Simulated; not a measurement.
**Pr²⁺ in [Xe] 4f3: an all-electron calculation**

What are the levels of the praseodymium ion Pr2+, how large are its shells, and how does its energy divide?

Method: scalar-relativistic Kohn-Sham, MS2 meta-GGA, spin-polarised, spherical densities, finite nucleus; open shells are filled with parallel spins first. Code: a radial shooting solver on a logarithmic mesh, Libxc functionals.

## 1. The system

```
element            : praseodymium (Z = 59)
charge             : +2
electrons          : 57
configuration      : [Xe] 4f3
nuclear rms radius : 4.8919 fm
```

Outer shells as boxes (Hund's rule):

Pr²⁺
```
[Xe] core
4f [↑ ][↑ ][↑ ][  ][  ][  ][  ]
```

## 2. The run

Input:

```text
Z 59
configuration [Xe] 4f3
relativity scalar-relativistic
functional ms2,regtpss
spin polarised
nucleus finite rms 4.8919 fm
c 137.035999084
```

Launch:

```console
> python run_ks.py task.json out
```

All runs below come from this command, one after another.

Q: Predict the outcome of this run.

As calculated:

| quantity | value |
| --- | --- |
| total energy | -9236.0880 hartree |
| exchange-correlation share of it | 2.33 % |
| −T/E | 1.0620 |
| highest occupied level | 4f up, -14.312 eV |
| most extended occupied level | 5p down, <r> = 1.76 bohr |
| radius at density 0.001 e/bohr³ | 3.62 bohr |
| maxima of the radial density | 4 |
| ionisation energy, NIST | 21.624 (exp.) eV |

What this shows: The radial density shows 4 maxima for 5 occupied principal shells; where shells overlap, one shows as a shoulder or not at all. Relativity lifts −T/E to 1.062. Minus the highest eigenvalue, 14.312 eV, is 66 % of the tabulated ionisation energy (21.624 eV); the potential of a semilocal functional falls off too fast, so its top eigenvalue is too shallow. Open shells are spherical and high-spin; term and fine-structure splittings are not resolved. Spin-orbit splitting is averaged out at the scalar-relativistic level.

**Sources of the measured values.**

NIST reports: ionisation energy of Pr²⁺ 21.6237 ± 0.0025 eV.

The run behind this needed 0.2 s of wall time on one thread (processor not recorded).
